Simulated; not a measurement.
# Mn3B4: a trial structure relaxed, part 3 of 3

Aim: relax Mn3B4 from this start, structure reported for this formula (Immm, No. 71), and see where it ends.

DFT PBE, scalar-relativistic, plane waves, PAW.

## 4. The relaxation

Input file input.yaml:

```yaml
crystal:
  lattice:
    - [-1.4772902819, 1.4839592115, 6.3826445309]
    - [1.4772902819, -1.4839592115, 6.3826445309]
    - [1.4772902819, 1.4839592115, -6.3826445309]
  atoms:
    - { symbol: Mn, position: [0.813674442, 0.813674442, 0.0], spin: 1.92 }
    - { symbol: Mn, position: [0.186325558, 0.186325558, 0.0], spin: 1.92 }
    - { symbol: Mn, position: [0.0, 0.5, 0.5], spin: 1.92 }
    - { symbol: B, position: [0.5671692807, 0.0671692807, 0.5] }
    - { symbol: B, position: [0.4328307193, 0.9328307193, 0.5] }
    - { symbol: B, position: [0.6425565145, 0.6425565145, 0.0] }
    - { symbol: B, position: [0.3574434855, 0.3574434855, 0.0] }
basis:
  ecutwfc: 420
kpoints:
  mp_grid: { grid: [18, 18, 18] }
hamiltonian:
  xc: pbe
scf:
  occupations: { method: gaussian, width: 0.1 }
output:
  forces: true
  stress: true
  eigenvalues: true
  populations: true
magnetization:
  spin_polarized: true
relax:
  adjacent_minimum: "off"
  f_tol: 0.01
  max_steps: 80
  cell: { stress_tol: 0.05 }
```

Launch:

```bash
> dft run input.yaml --threads 4 --pin off --max-ram 10240MiB --backend cpu --events-out ev --progress --plain --runs-dir out
```

The log of the run:

```text
Warning: RAYON_NUM_THREADS=4 ignored (pool sized by the plan → 4); use --threads N
basis.fft_grid_basis auto: the FFT boxes are laid along the combinations [[1, 0, 1], [0, 1, 1], [0, 0, 1]] of the cell's own vectors, 2.968, 2.955 and 6.717 Å long. The dense box has 20×20×45 points. Along the cell's own vectors, as sized, it would have 45×45×45, 5.06 times as many. Of the 8 symmetry operations that the crystal satisfies within crystal.symmetry.tolerance (time reversal apart; of a slab, those that keep its plane) the dense box along the cell's own vectors carries 8, and the one as laid loses 6 of those. basis.fft_grid_basis: typed keeps the cell's own vectors: state it where this run's energies or levels are differenced outside the engine with another run's, or held beside a run that keeps those vectors.
Engine: dft, x86_64-unknown-linux-gnu
Pseudopotentials: kind: paw
Pseudopotential: Mn, paw, valence charge 15, recommended cutoff 420 eV (normal), Mn.paw
Pseudopotential: B, paw, valence charge 3, recommended cutoff 420 eV (normal), B.paw
Functional definition: PBE
  parameter kappa = 0.804
  parameter beta = 0.06672455060314922
  exchange = pbe_x(kappa = kappa, mu = beta*pi^2/3)
  correlation = pbe_c(beta = beta)
Crystal: 7 atoms, lattice volume = 55.969 Å³
Basis set: ecut = 420 eV, 1065 PW (Γ), FFT grids on a1+a3, a2+a3, a3, exchange–correlation on 40×40×90 points (8 copies of the dense FFT grid, shifted against one another)
Bands: 39, of which v1, the nominal top of the filled ones, is band 29 counted from 1 (28 counted from 0)
Symmetry: 8 space group operations
Space group: Immm (ITA 71), of the structure as read, at distance tolerance 3.8e-5 Å
Magnetic group: BNS 71.533 (UNI 631), of the structure as read, at distance tolerance 3.8e-5 Å
k-points: 865 of 5832
Non-local potential: Mn, projectors of the file, l = 0: 3, l = 1: 2, l = 2: 3, l = 3: 1
Non-local potential: B, projectors of the file, l = 0: 2, l = 1: 2, l = 2: 1
PAW form: soft (Blöchl's): semilocal exchange-correlation on the pseudo side does not see the compensation charge
PAW one-centre angular grid: Mn, 590 points (default); XC on 64 Gauss nodes
PAW one-centre angular grid: B, 110 points (default); XC on 64 Gauss nodes
Initial density: superposition of atomic densities (chi_scale 0.1, normalization cell)
Starting moments: Σ|m| = 5.76 μB on 3 of 7 sites
Initial wavefunctions: pseudopotential atomic-orbital guess
Functional: x = pbe(κ = 0.804, μ = 0.2195149727645171), c = pbe(β = 0.06672455060314922)
SCF iter   1: F=—  HF=-12328.097734 eV  |F-HF|=—  |Δ(HF+E_count)|=         —  Δρ=9.74e-2 (↑9.74e-2 ↓8.92e-2)  dr2=2.16e1  dr2_m=1.61e-1  M=5.024 μB ∫|m|=5.286 μB  β_m=0.30  ethr=3.10e-3  ⟨swp⟩=5.9  Hψ=250914  notcnv=0  defer=13
Mixer restart at iter 1: flushing history
preconditioner: auto → Kerker (q_TF=auto, 2.737 Å⁻¹)  [metal: Δε(μ)=0.001 eV  Ē_g=8.515 eV  σ=0.100 eV  W_gap=0.00  n_scr=20 (ndim 8)  ℏωp=28.5 eV  f_vac=0.000  D(μ)=4.94/eV (n_scr^D=52)]
spin=Collinear: Kerker preconditioning applied to the charge; magnetization (m = ρ↑ − ρ↓) channel mixes plain (no charge-response kernel on spin).
SCF iter   2: F=—  HF=-12320.717449 eV  |F-HF|=—  |Δ(HF+E_count)|=    7.38e0  Δρ=4.12e-2 (↑3.01e-2 ↓4.12e-2)  dr2=3.36e0  dr2_m=1.63e-1  M=5.331 μB ∫|m|=5.666 μB  β_m=0.37  ethr=3.10e-3  ⟨swp⟩=3.0  Hψ=152390  notcnv=0  defer=4300
SCF iter   3: F=—  HF=-12320.682239 eV  |F-HF|=—  |Δ(HF+E_count)|=   3.52e-2  Δρ=2.88e-2 (↑2.88e-2 ↓1.44e-2)  dr2=4.03e-1  dr2_m=1.15e-1  M=5.436 μB ∫|m|=5.860 μB  β_m=0.67  ethr=3.10e-3  ⟨swp⟩=2.1  Hψ=95972  notcnv=0  defer=4307
SCF iter   4: F=—  HF=-12322.727519 eV  |F-HF|=—  |Δ(HF+E_count)|=    2.05e0  Δρ=1.78e-2 (↑1.78e-2 ↓8.68e-3)  dr2=3.54e-1  dr2_m=1.59e-2  M=5.397 μB ∫|m|=5.921 μB  β_m=0.84  ethr=7.07e-4  ⟨swp⟩=3.0  Hψ=136620  notcnv=0  defer=4307
SCF iter   5: F=—  HF=-12323.015731 eV  |F-HF|=—  |Δ(HF+E_count)|=   2.88e-1  Δρ=8.36e-3 (↑8.36e-3 ↓6.79e-3)  dr2=1.05e-1  dr2_m=1.30e-3  M=5.352 μB ∫|m|=5.898 μB  β_m=0.67  ethr=6.22e-4  ⟨swp⟩=3.0  Hψ=110741  notcnv=0  defer=4297
SCF iter   6: F=—  HF=-12323.023087 eV  |F-HF|=—  |Δ(HF+E_count)|=         —  Δρ=4.86e-3 (↑4.86e-3 ↓4.07e-3)  dr2=2.66e-3  dr2_m=9.77e-3  M=5.357 μB ∫|m|=5.905 μB  β_m=0.67  ethr=1.85e-4  ⟨swp⟩=2.1  Hψ=136248  notcnv=0  defer=4357
Mixer restart at iter 6: flushing history
SCF iter   7: F=—  HF=-12323.022180 eV  |F-HF|=—  |Δ(HF+E_count)|=   9.08e-4  Δρ=2.83e-3 (↑1.28e-3 ↓2.83e-3)  dr2=1.95e-3  dr2_m=1.88e-3  M=5.352 μB ∫|m|=5.899 μB  β_m=0.83  ethr=4.67e-6  ⟨swp⟩=2.5  Hψ=106665  notcnv=0  defer=4356
SCF iter   8: F=—  HF=-12323.023243 eV  |F-HF|=—  |Δ(HF+E_count)|=         —  Δρ=3.13e-3 (↑3.13e-3 ↓6.95e-4)  dr2=3.02e-3  dr2_m=1.70e-3  M=5.362 μB ∫|m|=5.911 μB  β_m=0.83  ethr=3.42e-6  ⟨swp⟩=2.0  Hψ=126317  notcnv=0  defer=4357
Mixer restart at iter 8: flushing history
SCF iter   9: F=—  HF=-12323.023227 eV  |F-HF|=—  |Δ(HF+E_count)|=   1.63e-5  Δρ=2.45e-3 (↑2.45e-3 ↓1.24e-3)  dr2=6.85e-3  dr2_m=2.23e-4  M=5.352 μB ∫|m|=5.898 μB  β_m=0.65  ethr=3.42e-6  ⟨swp⟩=2.0  Hψ=130563  notcnv=0  defer=4365
SCF iter  10: F=—  HF=-12323.022392 eV  |F-HF|=—  |Δ(HF+E_count)|=   8.35e-4  Δρ=6.71e-4 (↑6.71e-4 ↓3.65e-4)  dr2=3.92e-5  dr2_m=1.29e-4  M=5.358 μB ∫|m|=5.906 μB  β_m=0.82  ethr=3.42e-6  ⟨swp⟩=2.0  Hψ=126218  notcnv=0  defer=4357
SCF iter  11: F=—  HF=-12323.022380 eV  |F-HF|=—  |Δ(HF+E_count)|=   1.23e-5  Δρ=2.49e-4 (↑2.49e-4 ↓5.78e-5)  dr2=2.55e-5  dr2_m=7.41e-6  M=5.360 μB ∫|m|=5.908 μB  β_m=0.64  ethr=6.88e-8  ⟨swp⟩=2.0  Hψ=117413  notcnv=0  defer=4357
SCF iter  12: F=—  HF=-12323.022380 eV  |F-HF|=—  |Δ(HF+E_count)|=   1.61e-7  Δρ=5.47e-5 (↑5.47e-5 ↓3.40e-5)  dr2=3.22e-6  dr2_m=1.44e-7  M=5.358 μB ∫|m|=5.906 μB  β_m=0.82  ethr=4.47e-8  ⟨swp⟩=2.6  Hψ=114542  notcnv=0  defer=4357
SCF iter  13: F=—  HF=-12323.022382 eV  |F-HF|=—  |Δ(HF+E_count)|=   1.49e-6  Δρ=2.07e-5 (↑2.07e-5 ↓1.22e-5)  dr2=7.93e-7  dr2_m=2.63e-8  M=5.359 μB ∫|m|=5.906 μB  β_m=0.88  ethr=5.64e-9  ⟨swp⟩=2.2  Hψ=93001  notcnv=0  defer=4357
SCF iter  14: F=—  HF=-12323.022382 eV  |F-HF|=—  |Δ(HF+E_count)|=   7.74e-9  Δρ=7.27e-6 (↑7.27e-6 ↓1.86e-6)  dr2=5.05e-8  dr2_m=8.08e-9  M=5.359 μB ∫|m|=5.906 μB  β_m=0.94  ethr=1.39e-9  ⟨swp⟩=1.6  Hψ=72197  notcnv=0  defer=4357
SCF iter  15: F=-12323.022382 eV  HF=-12323.022382 eV  |F-HF|=3.24e-9  |Δ(HF+E_count)|=   1.33e-9  Δρ=1.48e-6 (↑1.10e-6 ↓1.48e-6)  dr2=3.53e-9  dr2_m=8.99e-11  M=5.359 μB ∫|m|=5.906 μB  ethr=8.87e-11  ⟨swp⟩=8.5  Hψ=262572  notcnv=0
SCF 1 converged in 15 iterations: F = -12323.022382 eV  dr2 = 3.53e-9
relax step   1: F+E_penalty+E_count = -12323.02238155 eV  Δ(F+E_penalty+E_count) = +0.000e0 eV  max|allowed force component| = 1.229e-2 eV/Å  Δτ_max = 0.0000 Å  P = +0.019 GPa  Ω = 55.969 Å³  (15 SCF iters, dr2 threshold 1.00e-7 eV, accepted)
[... 14 lines left out ...]
relax step   2: F+E_penalty+E_count = -12323.02239641 eV  Δ(F+E_penalty+E_count) = -1.486e-5 eV  max|allowed force component| = 8.129e-3 eV/Å  Δτ_max = 0.0002 Å  P = +0.022 GPa  Ω = 55.971 Å³  energy of the carried Pulay correction = -3.040e-6 eV  (7 SCF iters, dr2 threshold 5.79e-8 eV, accepted)
[... 12 lines left out ...]
relax step   3: F+E_penalty+E_count = -12323.02239235 eV  Δ(F+E_penalty+E_count) = +4.054e-6 eV  max|allowed force component| = 9.965e-4 eV/Å  Δτ_max = 0.0003 Å  P = -0.003 GPa  Ω = 55.980 Å³  energy of the carried Pulay correction = -1.488e-5 eV  (8 SCF iters, dr2 threshold 1.63e-8 eV, accepted)
[... 13 lines left out ...]
relax step   4: F+E_penalty+E_count = -12323.02240729 eV  Δ(F+E_penalty+E_count) = -1.494e-5 eV  max|allowed force component| = 9.389e-4 eV/Å  Δτ_max = 0.0000 Å  P = -0.004 GPa  Ω = 55.980 Å³  stress off target by 1.76e-2 GPa  SCF on the basis re-selected at this cell (its energy is not comparable with the rows above)  (8 SCF iters)
basis re-selected at this cell: Δ(F+E_penalty+E_count) = -1.494e-5 eV, ΔP = -0.001 GPa vs the last step (what re-selecting the basis moved, of the pressure what is left beyond the Pulay correction that the steps carried, after the strain that the cell walked since its last selection, with what the two solves' SCF thresholds leave and, on support functions, any second-order correction that the steps lacked; it is no measure of the basis error at this ecutwfc). This SCF's stress stands 1.76e-2 GPa from its target on what of the cell is left free (relax.cell.stress_tol is 5.00e-2 GPa) and its largest allowed force component is 9.39e-4 eV/Å (relax.f_tol is 1.00e-2 eV/Å): within both
SCF converged after 8 iterations
Magnetization: 5.3652 μB (31.1826 up, 25.8174 down)
Absolute magnetization: 5.9127 μB (∫|ρ↑−ρ↓|, with the PAW one-centre terms)
Spin contamination: 0.0937 ħ² per cell (⟨S²⟩ above its minimum at these occupations)
Per-site moments (μB) at R_I (Å): [(1.7766996989726176, 0.8768957313505786), (1.7766996989726194, 0.8768957313505797), (1.6853016242331254, 0.9334609266685586), (-0.023006039059241784, 0.7070936921799071), (-0.023006039059241794, 0.7070936921799071), (-0.05042522057470781, 0.7271532101288152), (-0.05042522057470784, 0.7271532101288148)]
Free energy (F): -12323.022407 eV
Harris-Foulkes:  -12323.022407 eV  (|F-HF|=2.18e-11)
Internal energy: -12323.001389 eV  (E = F + TS)
E sigma→0 (E₀):  -12323.011898 eV
Entropy (-TS):   -0.021018 eV (-3.003 meV/atom)
Fermi energy:    17.415012 eV
--- Per-component energies (eV) ---
  E_band       = -497.754099
  E_kinetic    = 1127.073995
  E_local      = -5678.696281  (includes V_loc(G=0)·N_el)
  E_nonlocal   = 763.941688
  E_hartree    = 2396.350399
  E_xc         = -477.569270
  E_vxc        = -600.021012  (∫ρ·V_xc dr)
  E_paw        = -4212.121981  (= ΣΔE_a)
  E_vpaw       = -902.753623  (= ΣTr[D̂ρ^β])
  E_aug_tail   = -0.000038  (compensation charges beyond the density's cutoff)
  E_ewald      = -6241.979901
  E_smearing   = -0.021018  (= −TS)
  E_closure    = -0.000000  (closes the sum)
  Σ components = -12323.022407   (vs F -12323.022407, Δ=0.00e0)
--- Forces (eV/Å), atoms counted from 1 ---
  atom   1  Mn     0.00000000     0.00000000    -0.00093889
  atom   2  Mn     0.00000000     0.00000000     0.00093889
  atom   3  Mn     0.00000000     0.00000000     0.00000000
  atom   4  B      0.00000000     0.00000000    -0.00041525
  atom   5  B      0.00000000     0.00000000     0.00041525
  atom   6  B      0.00000000     0.00000000    -0.00088780
  atom   7  B      0.00000000     0.00000000     0.00088780
  max |Σ_I F_I| component: 1.08e-19 eV/Å
--- Stress (GPa, compression-positive) ---
       -0.004716       0.000000       0.000000
        0.000000      -0.017562       0.000000
        0.000000       0.000000       0.010785
  P = ⅓ Tr σ = -0.0038 GPa (-0.038 kbar)
--- Band table (eV; the first three rows and the last of 1730) ---
  k-point 0 ↑: bands = ["-63.0662", "-62.8156", "-62.7709", "-31.8530", "-31.8278", "-31.7900", "-31.6385", "-31.5931", "-31.5608", "-31.4979", "-31.4925", "-31.4604", "3.1635", "5.7451", "7.6806", "11.9336", "12.9894", "13.2508", "13.5633", "13.5837", "13.6047", "13.6779", "14.0162", "14.3473", "15.8262", "15.8828", "16.0561", "16.1642", "16.4428", "16.8288", "17.8119", "17.8304", "18.1000", "19.1364", "19.5465", "20.7395", "22.8513", "24.3242", "24.8059"]
[... 3 lines left out ...]
--- Relaxed structure (3 steps of the walk, 3 accepted, 1 SCFs on fresh bases) ---
  F+E_penalty+E_count = -12323.02240729 eV   max|allowed force component| = 9.389e-4 eV/Å   (the final SCF, on the basis selected at the relaxed cell)
  cell:  # Å, volume = 55.9801 Å³
    - [-1.4771682603833414, 1.4846749303170557, 6.381352063129167]
    - [1.4771682603833414, -1.4846749303170557, 6.381352063129167]
    - [1.4771682603833414, 1.4846749303170557, -6.381352063129167]
  atoms:
    - { symbol: Mn, position: [0.813634345157209, 0.813634345157209, 0.0] }
    - { symbol: Mn, position: [0.186365654842791, 0.186365654842791, 0.0] }
    - { symbol: Mn, position: [-9.100030396351218e-22, 0.5, 0.5] }
    - { symbol: B, position: [0.5671553030431054, 0.06715530304310545, 0.5] }
    - { symbol: B, position: [0.43284469695689426, 0.9328446969568944, 0.5000000000000001] }
    - { symbol: B, position: [0.6425303020696843, 0.6425303020696843, 0.0] }
    - { symbol: B, position: [0.3574696979303154, 0.3574696979303154, 0.0] }
--- Löwdin populations: 7 sites ---
  site symbol       q [e]    m [muB]
     0     Mn     14.3065     1.9670
     1     Mn     14.3065     1.9670
     2     Mn     14.1669     1.7914
     3      B      3.4377    -0.0470
     4      B      3.4377    -0.0470
     5      B      3.5535    -0.1225
     6      B      3.5535    -0.1225
  spilling = 0.004172 (of n_electrons = 57.000000)
```

Run time: 5.1 min. Hardware: 4 threads of Intel Xeon Platinum 8488C (Sapphire Rapids), shared host; peak memory 2.8 GiB.

Relaxation path:

```
step  energy from step 1 (eV/cell)  largest force component (eV/Å)  pressure (GPa)  volume (Å³)
   1                        0.0000                          0.0123            0.02        55.97
   2                        0.0000                          0.0081            0.02        55.97
   3                        0.0000                          0.0010            0.00        55.98
   4                        0.0000                          0.0009            0.00        55.98
```

Step 1 is the start. Step 4 repeats the geometry before it on a plane-wave basis chosen anew for that cell, so its energy need not be comparable with the rows above.

Lengths and angles in the start's conventional setting:

|  | before | after | change |
| --- | --- | --- | --- |
| a (Å) | 2.955 | 2.954 | 0.0 % |
| b (Å) | 2.968 | 2.969 | 0.0 % |
| c (Å) | 12.765 | 12.763 | 0.0 % |
| volume (Å³/atom) | 8.00 | 8.00 | 0.0 % |
| shortest distance (Å) | 1.715 | 1.714 | 0.0 % |
| space group (0.01 Å) | Immm | Immm | same |

Forces and stress were held to the start's 8 operations: a distortion of lower symmetry was not tested.

Site by site:

| atom | moment in the atom's sphere (μB) | Löwdin electrons |
| --- | --- | --- |
| Mn1 | 1.78 | 14.31 |
| Mn2 | 1.78 | 14.31 |
| Mn3 | 1.69 | 14.17 |
| B4 | -0.02 | 3.44 |
| B5 | -0.02 | 3.44 |
| B6 | -0.05 | 3.55 |
| B7 | -0.05 | 3.55 |

The Löwdin counts miss 0.24 of the 57 electrons, which the atomic orbitals do not span, so they are no charges.

## 5. Results

This closing draws on all 3 parts. Changes of volume or cell count from the first structure of part 1.

Formation energies count from the elements, computed with the same settings in runs not shown here.

```
                          quantity                                                                       value
               cell (conventional)  a = 2.954 Å, b = 2.969 Å, c = 12.763 Å, α = 90.00°, β = 90.00°, γ = 90.00°
                       space group                                                               Immm (No. 71)
                            volume                                                                8.00 Å³/atom
                   gap on the mesh                                                                none (metal)
formation energy from the elements                                                              -0.397 eV/atom
                    largest moment                                                                     1.78 μB
```

The space group stayed Immm, and from the first guess the volume went from 8.24 to 8.00 Å³/atom. With -0.40 eV/atom it lies under the elements, which doesn't yet make it stable against other compounds of them.
